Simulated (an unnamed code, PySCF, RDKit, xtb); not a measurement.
# Isomers of C6H5N, a sample narrowed down, part 2 of 2

Which of a sample of isomers of C6H5N is the most stable in the gas at 298.15 K, and what are its properties? The sample is small against all isomers, and the most stable one of this formula need not be in it. One structure proposed beforehand is put among the starts (marked given), to see whether the search confirms or beats it.

xtb, the unnamed code and PySCF; isolated molecules. Earlier steps stand in the parts before.

### 12 Putting it together

Energies in kcal/mol from c628a; G adds the thermal terms to the CCSD(T)/def2-SVP + MP2/def2-TZVPP - MP2/def2-SVP energy. The columns left of the relaxed level are at the tight-binding geometries.

```csv
label,SMILES,spin,GFN2-xTB,HF/STO-3G,r2SCAN-D4/def2-SVP,"r2SCAN-D4/def2-SVP, relaxed",HF/def2-SVP,MP2/def2-SVP,CCSD(T)/def2-SVP + MP2/def2-TZVPP - MP2/def2-SVP,G,share at equilibrium,T1
c628a,N#CC1=CC=CC1,singlet,0.0,0.0,0.0,0.0,0.0,0.0,0.0,0.0,89.4 %,0.013
c926a,N#CC1=CCC=C1,singlet,2.0,0.6,2.6,2.5,1.1,1.5,1.3,1.3,10.6 %,0.013
c141a,N#CC1C=CC=C1,singlet,6.7,7.6,10.5,10.0,5.6,7.2,5.9,5.8,< 0.1 %,0.012
```

Lowest found: c628a, `N#CC1=CC=CC1`, a singlet. Bond lengths: C1–C2 1.414 Å, C2–C3 1.369 Å, C3–C4 1.453 Å, C4–C5 1.359 Å, C2–C6 1.507 Å, C5–C6 1.494 Å, C1–N7 1.168 Å, C3–H8 1.092 Å, C4–H9 1.092 Å, C5–H10 1.091 Å, C6–H11 1.107 Å, C6–H12 1.107 Å. Some angles: C1–C2–C3 127.2°, C1–C2–C6 124.1°, C3–C2–C6 108.7°, C2–C1–N7 178.7°, C2–C3–C4 109.2°, C3–C4–C5 109.3°, C4–C5–C6 109.5°, C2–C6–C5 103.3°, C2–C3–H8 125.3°, C4–C3–H8 125.5°.

```xyz
12

C    -2.5906    1.9194   -0.0027
C    -1.6509    0.8680    0.0988
C    -1.6918   -0.1992    0.9558
C    -0.5292   -1.0406    0.7259
C     0.2277   -0.5010   -0.2655
C    -0.4129    0.7570   -0.7537
N    -3.3523    2.7994   -0.1064
H    -2.4743   -0.3862    1.6937
H    -0.3147   -1.9596    1.2747
H     1.1619   -0.9013   -0.6636
H    -0.6612    0.7137   -1.8313
H     0.2449    1.6392   -0.6356
```

### 13 Density, orbitals and dipole (PBE0/def2-SVPD)

File input.yaml:

```yaml
crystal:
  periodic: [false, false, false]
  atoms:
    - {symbol: C, position_ang: [-2.590636, 1.919427, -0.002656]}
    - {symbol: C, position_ang: [-1.650937, 0.868030, 0.098773]}
    - {symbol: C, position_ang: [-1.691798, -0.199153, 0.955801]}
    - {symbol: C, position_ang: [-0.529242, -1.040563, 0.725918]}
    - {symbol: C, position_ang: [0.227726, -0.501019, -0.265472]}
    - {symbol: C, position_ang: [-0.412858, 0.757014, -0.753657]}
    - {symbol: "N", position_ang: [-3.352251, 2.799378, -0.106424]}
    - {symbol: H, position_ang: [-2.474256, -0.386185, 1.693675]}
    - {symbol: H, position_ang: [-0.314716, -1.959650, 1.274659]}
    - {symbol: H, position_ang: [1.161853, -0.901253, -0.663615]}
    - {symbol: H, position_ang: [-0.661206, 0.713737, -1.831265]}
    - {symbol: H, position_ang: [0.244933, 1.639154, -0.635595]}
basis:
  gaussian:
    orbitals: def2-SVPD
hamiltonian:
  xc: {name: PBE0}
output: {forces: true, orbitals: {seedname: orbitals}}
```

Run with:

```
$ dft run input.yaml --threads 2 --pin off --max-ram 4350MiB --events-out events.jsonl --progress --plain --runs-dir runs
```

What it wrote (excerpt; [...] marks lines left out):

```text
Warning: RAYON_NUM_THREADS=2 ignored (pool sized by the plan → 2); use --threads N
Functional definition: PBE0
  name "PBE0"
[...]
1509 factors; their error is unknown
[...]
mean field -7777.33410316 eV, -285.8117566249 hartree, gradient 1.8e-5 eV, S^2 0.000000; 0 other end points of the search recorded, 0 dependent functions left out
[...]
reference -7777.33413765 eV, -285.8117578922 hartree; 24, 24 occupied and 156, 156 virtual orbitals, 1509 factors
[...]
Atom 7 at    -2.474256    -0.386185     1.693675 Å, force     0.054610     0.017245    -0.054766 eV/Å
Atom 8 at    -0.314716    -1.959650     1.274659 Å, force    -0.006345     0.066024    -0.046122 eV/Å
Atom 9 at     1.161853    -0.901253    -0.663615 Å, force    -0.066000     0.019116     0.034976 eV/Å
Atom 10 at    -0.661206     0.713737    -1.831265 Å, force     0.014101    -0.016679     0.086911 eV/Å
Atom 11 at     0.244933     1.639154    -0.635595 Å, force    -0.044880    -0.077217     0.008931 eV/Å
Dipole moment:     0.693812    -0.691887     0.009643 e Å
```

Wall time 4.5 s (2 threads of Intel Xeon Platinum 8488C (Sapphire Rapids), shared host); peak memory 0.49 GiB.

### 14 Electronic excitations (TD-PBE0/def2-SVPD)

An in-house driver calls PySCF's response routines at TD-PBE0/def2-SVPD; it has no typed input.

What it wrote:

```text
coarse grid: 10680 points
cycle   1  E = -285.7256686751  dE =  1.011e+00  |g| = 4.097e-01  |ddm| = 6.062e+00
cycle   2  E = -285.6012003192  dE =  1.245e-01  |g| = 8.608e-01  |ddm| = 1.891e+00
cycle   3  E = -285.7675899857  dE = -1.664e-01  |g| = 1.189e-01  |ddm| = 1.183e+00
cycle   4  E = -285.7708587268  dE = -3.269e-03  |g| = 4.028e-02  |ddm| = 2.906e-01
cycle   5  E = -285.7712397273  dE = -3.810e-04  |g| = 1.215e-02  |ddm| = 1.040e-01
cycle   6  E = -285.7712784527  dE = -3.873e-05  |g| = 4.481e-03  |ddm| = 3.438e-02
cycle   7  E = -285.7712835388  dE = -5.086e-06  |g| = 1.043e-03  |ddm| = 9.635e-03
final grid: 105104 points
cycle   8  E = -285.8117915253  dE = -2.159e-05  |g| = 5.841e-03  |ddm| = 9.873e-02
cycle   9  E = -285.8117880255  dE =  3.500e-06  |g| = 7.112e-03  |ddm| = 2.606e-02
cycle  10  E = -285.8118004030  dE = -1.238e-05  |g| = 1.290e-03  |ddm| = 1.449e-02
cycle  11  E = -285.8118007585  dE = -3.556e-07  |g| = 4.905e-04  |ddm| = 2.375e-03
cycle  12  E = -285.8118008111  dE = -5.255e-08  |g| = 1.255e-04  |ddm| = 9.114e-04
cycle  13  E = -285.8118008143  dE = -3.206e-09  |g| = 5.357e-05  |ddm| = 3.085e-04
cycle  14  E = -285.8118008150  dE = -7.273e-10  |g| = 9.543e-06  |ddm| = 1.218e-04
converged SCF energy = -285.8118008150

Static polarisability (au): isotropic 75.034, principal 46.092 71.816 107.193

Singlet excitations
state   eV       nm        f      main configurations
  1   4.5537    272.3   0.22124   H->L 0.97
  2   5.8033    213.6   0.00010   H-2->L 0.93
  3   6.1452    201.8   0.01167   H-1->L 0.60, H->L+1 0.40
  4   6.1610    201.2   0.00001   H->L+3 0.91
  5   6.4654    191.8   0.00366   H->L+2 0.98
  6   7.0165    176.7   0.10017   H->L+1 0.32, H-4->L 0.30, H-1->L 0.20
  7   7.0421    176.1   0.00450   H-3->L 0.97
  8   7.3308    169.1   0.01196   H->L+4 0.88, H->L+5 0.09

Triplet excitations (Tamm-Dancoff, eV): 2.5834 4.5409 5.4582
```

The roots found:

```
excited state  energy (eV)  strength
            1        4.554    0.2212
            2        5.803    0.0001
            3        6.145    0.0117
            4        6.161    0.0000
            5        6.465    0.0037
            6        7.016    0.1002
            7        7.042    0.0045
            8        7.331    0.0120
```

### 15 NMR shieldings (GIAO PBE0/pcSseg-1)

An in-house driver calls PySCF's response routines at GIAO PBE0/pcSseg-1; it has no typed input.

What it wrote:

```text
coarse grid: 10680 points
cycle   1  E = -285.8841465313  dE =  1.073e+00  |g| = 4.234e-01  |ddm| = 3.421e+00
cycle   2  E = -285.7576966064  dE =  1.264e-01  |g| = 8.795e-01  |ddm| = 1.285e+00
cycle   3  E = -285.9278939457  dE = -1.702e-01  |g| = 1.249e-01  |ddm| = 8.712e-01
cycle   4  E = -285.9314255237  dE = -3.532e-03  |g| = 4.015e-02  |ddm| = 1.426e-01
cycle   5  E = -285.9317904680  dE = -3.649e-04  |g| = 1.244e-02  |ddm| = 5.585e-02
cycle   6  E = -285.9318283034  dE = -3.784e-05  |g| = 4.628e-03  |ddm| = 1.653e-02
cycle   7  E = -285.9318335439  dE = -5.240e-06  |g| = 1.233e-03  |ddm| = 4.863e-03
final grid: 105104 points
cycle   8  E = -285.9730470120  dE = -2.249e-05  |g| = 6.221e-03  |ddm| = 3.070e-02
cycle   9  E = -285.9730432361  dE =  3.776e-06  |g| = 7.540e-03  |ddm| = 1.302e-02
cycle  10  E = -285.9730567020  dE = -1.347e-05  |g| = 1.384e-03  |ddm| = 6.967e-03
cycle  11  E = -285.9730571211  dE = -4.191e-07  |g| = 4.936e-04  |ddm| = 1.456e-03
cycle  12  E = -285.9730571716  dE = -5.047e-08  |g| = 1.520e-04  |ddm| = 5.283e-04
cycle  13  E = -285.9730571762  dE = -4.633e-09  |g| = 5.807e-05  |ddm| = 1.647e-04
cycle  14  E = -285.9730571770  dE = -8.247e-10  |g| = 8.571e-06  |ddm| = 5.595e-05
converged SCF energy = -285.9730571770

GIAO shielding tensors (ppm)
atom      isotropic    diamagn.    paramagn.     s11        s22        s33       span
  0 C       62.149     254.956    -192.807    -58.019    -49.548    294.014    352.033
  1 C       60.371     260.423    -200.052    -37.484     71.343    147.253    184.737
  2 C       27.732     248.800    -221.067    -85.380     26.948    141.629    227.009
  3 C       42.863     251.799    -208.936    -58.488     43.177    143.900    202.388
  4 C       34.834     252.258    -217.424    -73.080     27.207    150.375    223.454
  5 C      135.855     247.088    -111.233    123.347    134.039    150.180     26.832
  6 N      -68.187     339.431    -407.618   -229.487   -179.167    204.092    433.580
  7 H       23.836      29.354      -5.518     21.146     22.775     27.587      6.441
  8 H       24.380      30.064      -5.684     22.929     23.479     26.732      3.803
  9 H       24.315      30.712      -6.397     23.139     24.306     25.499      2.361
 10 H       27.998      27.837       0.161     23.341     26.819     33.835     10.493
 11 H       27.998      28.540      -0.542     23.342     26.819     33.835     10.493
```

Isotropic shieldings, averaged over atoms that the bond graph makes equivalent (absolute, not shifts):

```csv
atoms,shielding (ppm)
C1,62.1
C2,60.4
C3,27.7
C4,42.9
C5,34.8
C6,135.9
N7,-68.2
H8,23.84
H9,24.38
H10,24.31
"H11, H12",28.00
```

### 16 The cation at the same geometry (PBE0/def2-SVPD)

input.yaml, as its differences from that of step 13:

```diff
@@ -16,6 +16,5 @@
 basis:
-  gaussian:
-    orbitals: def2-SVPD
-hamiltonian:
-  xc: {name: PBE0}
-output: {forces: true, orbitals: {seedname: orbitals}}
+  gaussian: {orbitals: def2-SVPD}
+total_charge: 1
+magnetization: {spin_polarized: true, initial_magnetization: 1}
+hamiltonian: {xc: {name: PBE0}}
```

Run with:

```
$ dft run input.yaml --threads 2 --pin off --max-ram 4350MiB --events-out events.jsonl --progress --plain --runs-dir runs
```

What it wrote (excerpt; [...] marks lines left out):

```text
Warning: RAYON_NUM_THREADS=2 ignored (pool sized by the plan → 2); use --threads N
Functional definition: PBE0
  name "PBE0"
[...]
1509 factors; their error is unknown
[...]
mean field -7768.37713610 eV, -285.4825941565 hartree, gradient 8.1e-5 eV, S^2 0.775808; 0 other end points of the search recorded, 0 dependent functions left out
reference -7768.37716982 eV, -285.4825953957 hartree; 24, 23 occupied and 156, 157 virtual orbitals, 1509 factors
Total energy: -7768.37716982 eV, -285.4825953957 hartree
```

Wall time 5.7 s (2 threads of Intel Xeon Platinum 8488C (Sapphire Rapids), shared host); peak memory 0.58 GiB.

Difference from the parent: 8.96 eV.

### 17 The anion at the same geometry (PBE0/def2-SVPD)

input.yaml, as its differences from that of step 16:

```diff
@@ -9,3 +9,3 @@
     - {symbol: C, position_ang: [-0.412858, 0.757014, -0.753657]}
-    - {symbol: "N", position_ang: [-3.352251, 2.799378, -0.106424]}
+    - {symbol: N, position_ang: [-3.352251, 2.799378, -0.106424]}
     - {symbol: H, position_ang: [-2.474256, -0.386185, 1.693675]}
@@ -17,4 +17,5 @@
   gaussian: {orbitals: def2-SVPD}
-total_charge: 1
+total_charge: -1
 magnetization: {spin_polarized: true, initial_magnetization: 1}
 hamiltonian: {xc: {name: PBE0}}
+scf: {lower_state_search: "off"}
```

Run with:

```
$ dft run input.yaml --threads 2 --pin off --max-ram 4350MiB --events-out events.jsonl --progress --plain --runs-dir runs
```

What it wrote (excerpt; [...] marks lines left out):

```text
Warning: RAYON_NUM_THREADS=2 ignored (pool sized by the plan → 2); use --threads N
Functional definition: PBE0
  name "PBE0"
[...]
1509 factors; their error is unknown
[...]
mean field -7777.52058067 eV, -285.8186095467 hartree, gradient 8.1e-6 eV, S^2 0.764029; 0 other end points of the search recorded, 0 dependent functions left out
reference -7777.52061773 eV, -285.8186109086 hartree; 25, 24 occupied and 155, 156 virtual orbitals, 1509 factors
Total energy: -7777.52061773 eV, -285.8186109086 hartree
Checks for a lower state left out: stability, starts, cluster_reference, orbital_swaps, neighbouring_geometries, increment
```

It took 4.2 s on 2 threads of Intel Xeon Platinum 8488C (Sapphire Rapids), shared host; peak memory 0.53 GiB.

Parent less the species with the added electron: 0.19 eV.

### 18 The triplet at the same geometry (PBE0/def2-SVPD)

input.yaml, as its differences from that of step 17:

```diff
@@ -9,3 +9,3 @@
     - {symbol: C, position_ang: [-0.412858, 0.757014, -0.753657]}
-    - {symbol: N, position_ang: [-3.352251, 2.799378, -0.106424]}
+    - {symbol: "N", position_ang: [-3.352251, 2.799378, -0.106424]}
     - {symbol: H, position_ang: [-2.474256, -0.386185, 1.693675]}
@@ -17,5 +17,3 @@
   gaussian: {orbitals: def2-SVPD}
-total_charge: -1
-magnetization: {spin_polarized: true, initial_magnetization: 1}
+magnetization: {spin_polarized: true, initial_magnetization: 2}
 hamiltonian: {xc: {name: PBE0}}
-scf: {lower_state_search: "off"}
```

Run with:

```
$ dft run input.yaml --threads 2 --pin off --max-ram 4350MiB --events-out events.jsonl --progress --plain --runs-dir runs
```

What it wrote (excerpt; [...] marks lines left out):

```text
Warning: RAYON_NUM_THREADS=2 ignored (pool sized by the plan → 2); use --threads N
Functional definition: PBE0
  name "PBE0"
[...]
1509 factors; their error is unknown
[...]
mean field -7774.72448429 eV, -285.7158549000 hartree, gradient 2.4e-5 eV, S^2 2.026804; 2 other end points of the search recorded, 0 dependent functions left out
reference -7774.72451917 eV, -285.7158561821 hartree; 25, 23 occupied and 155, 157 virtual orbitals, 1509 factors
Total energy: -7774.72451917 eV, -285.7158561821 hartree
```

It took 7.5 s on 2 threads of Intel Xeon Platinum 8488C (Sapphire Rapids), shared host; peak memory 0.58 GiB.

It lies 2.61 eV above the singlet.

### 19 What came out

What follows sums up all 2 parts.

```
                                           quantity                                                                    value
                             lowest structure found                                                    N#CC1=CC=CC1, singlet
                                      next finalist                          N#CC1=CCC=C1, singlet, 1.3 kcal/mol higher in G
          share at equilibrium, among the finalists                                                                   89.4 %
                                             funnel  49 starts, 48 minima at GFN2-xTB, 9 screening runs, 3 relaxed, 3 ranked
                     dipole moment (PBE0/def2-SVPD)                                                                   4.71 D
                       HOMO energy (PBE0/def2-SVPD)                                                                 -7.06 eV
                       LUMO energy (PBE0/def2-SVPD)                                                                 -2.00 eV
                     HOMO–LUMO gap (PBE0/def2-SVPD)                                                                  5.06 eV
              lowest excitation (TD-PBE0/def2-SVPD)                                                      4.55 eV (f = 0.221)
lowest triplet excitation, same level, Tamm-Dancoff                                                                  2.58 eV
                         vertical ionisation energy                                                                  8.96 eV
                         vertical electron affinity                                                                  0.19 eV
                      vertical triplet less singlet                                                                 +2.61 eV
```

**Reading.** The lowest structure found is `N#CC1=CC=CC1`. Its margin of 1.3 kcal/mol is inside the likely error of CCSD(T)/def2-SVP + MP2/def2-TZVPP - MP2/def2-SVP with harmonic terms (about 1.5 kcal/mol), so the order of the first two is not settled. GFN2-xTB, HF/STO-3G, r2SCAN-D4/def2-SVP, r2SCAN-D4/def2-SVP, relaxed, HF/def2-SVP and MP2/def2-SVP already put its bonding pattern lowest among the structures in one piece. The search beats the structure proposed beforehand. A measured adiabatic value is 9.14 eV (“Decomposition of Picolyl Radicals at High Temperature: A Mass Selective Threshold Photoelectron Spectroscopy Study”, 2019, pmc:6972682). The calculated vertical ionisation energy of 8.96 eV is off by -0.18 eV. Unless marked vertical, the measured value is likely adiabatic, which lies below the vertical one, so the like-for-like miss differs. The search is not exhaustive (a finite list of starts, one conformer a finalist), so a lower isomer can't be ruled out. Only 35 drawn patterns were tried, so whole families of isomers are missing, and the result ranks this sample alone. The lowest isomer need not be the one that is made and kept in a bottle, which depends on barriers.
